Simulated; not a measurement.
**AsP (R3m): check of PAW against all-electron LAPW in Python**

How well does PAW follow the all-electron answer for AsP (R3m)? A script is to give a check of PAW against all-electron LAPW; the system is AsP (R3m).

Computed with the Python package of the program. The levels of theory stand in the script.

## 1. Starting point

Symmetry: R3m, No. 160, trigonal system. The conventional cell has a = 3.685 Å, b = 3.685 Å, c = 9.979 Å, α = 90.00°, β = 90.00°, γ = 120.00°. P (site symmetry 3m) is surrounded by 3 As at 2.45 Å. As (site symmetry 3m) has 3 P at 2.45 Å as nearest neighbours.

The script holds or builds the structure itself.

## 2. Script

paw_lapw_asp.py

```python
'''Checking the PAW result for AsP with LAPW.'''

import dft as az
import numpy as np
import pandas as pd

FUNCTIONAL = 'LDA'
KMESH = (6, 6, 6)
OCCUPATIONS = 'Fermi-Dirac'
WIDTH_EV = 0.05


def count_gap(report):
    # lowest empty less highest filled band, counting bands; zero where they overlap
    return max(report.get('gap_by_band_count_ev') or 0.0, 0.0)

vectors = np.array([
    [1.84263222, 1.06384421, 3.32627463],
    [-1.84263222, 1.06384421, 3.32627463],
    [0.0, -2.12768841, 3.32627463],
])
system = (
    az.Lattice.of(vectors)
    .atom('P', [0.772523, 0.772523, 0.772523])
    .atom('As', [0.227477, 0.227477, 0.227477])
)

calc = system.calculation()
calc = calc.functional(FUNCTIONAL)
calc = calc.kpoints(mesh=KMESH)
calc = calc.occupations(OCCUPATIONS, width=WIDTH_EV).stress()
calc = calc.forces()
calc = calc.band_table()
variants = {
    'PAW': calc.pseudopotentials('paw'),
    'LAPW': calc.pseudopotentials('all_electron', lapw=True),
}
# totals differ by the cores that each treatment holds, so compare what does not depend on them
rows = []
for label, variant in variants.items():
    rep = variant.run(threads=1, backend='cpu').report
    levels = np.array(rep['eigenvalues_ev'][0]) - rep['fermi_energy_ev']
    print(label, 'levels at the first k-point near E_F:', np.round(levels[np.abs(levels) < 5], 3))
    rows.append((label, rep['n_electrons'], np.trace(rep['stress_gpa']) / 3, count_gap(rep)))
print(pd.DataFrame(rows, columns=['treatment', 'electrons in bands', 'P GPa', 'gap by band count eV']).round(4).to_string(index=False))
```

## 3. The input behind the calls

The package turns the script's settings into the engine's input (first run):

```yaml
crystal:
  lattice:
    - [1.84263222, 1.06384421, 3.32627463]
    - [-1.84263222, 1.06384421, 3.32627463]
    - [0.0, -2.12768841, 3.32627463]
  atoms:
    - { symbol: P, position: [0.772523, 0.772523, 0.772523] }
    - { symbol: As, position: [0.227477, 0.227477, 0.227477] }
kpoints:
  mp_grid:
    grid: [6, 6, 6]
hamiltonian:
  xc: lda
  pseudopotentials:
    kind: paw
scf:
  occupations:
    method: fermi_dirac
    width: 0.05
output:
  forces: true
  stress: true
  eigenvalues: true
```

## 4. Running it

Launch:

```sh
$ python paw_lapw_asp.py
```

The log of the run:

```text
DeckWarning: basis.ecutwfc = 420 eV, auto-derived from the records' recommended cutoffs: set by P (normal level)
PAW levels at the first k-point near E_F: [-2.583 -2.388 -2.388  1.542  2.76   2.76 ]
LAPW levels at the first k-point near E_F: [-2.585 -2.388 -2.388  1.546  2.76   2.76 ]
treatment  electrons in bands   P GPa  gap by band count eV
      PAW                20.0 -5.0503                   0.0
     LAPW                36.0 -5.0286                   0.0
```

(Warnings from the package without file and line.)

Run time: 14 s. Hardware: 1 thread of Arm Neoverse V1, shared host; peak memory 0.46 GiB.

## 5. Inputs of later runs

The engine's inputs for the other runs:

Run 2, against run 1:

```diff
@@ -15 +15,2 @@
-    kind: paw
+    kind: all_electron
+    lapw: {}
```

Lines on the test bed's own set-up are left out of the output.

A comment line of the script is reworded here; the code is as run.

## 6. What each run gave

One row for each of the 2 runs:

```tsv
run	potentials	energy (eV/atom)	pressure (GPa)	SCF cycles	CPU time (s)
1	paw	-2749.7821	-5.05	6	1.8
2	all_electron	-35360.4235	-5.03	7	12
```

Energies are free energies F = E - TS of the smeared occupations. Totals under unlike functionals or potentials can't be compared directly.

## 7. Summary of results

| quantity | value |
| --- | --- |
| runs compared | 2 |
| difference in pressure | 0.02 GPa |

**Reading.** PAW gives -5.050 GPa and LAPW -5.029 GPa, 0.022 GPa apart. They took 1.8 and 11.7 s of processor time. The computed bands are complete only to about 4.5 eV above the Fermi level. The mesh is modest for a metal, so energies can be off by several to tens of meV an atom and pressures by half a GPa or more; differences at equal mesh fare better. At these settings the cell as given stands under about -5 GPa, so it isn't at this functional's equilibrium volume. The structure comes from a database of computed cells and needn't be a stable or known phase. Pressure is positive in compression; the treatments may keep other shells as core, so totals and counts of electrons can differ.
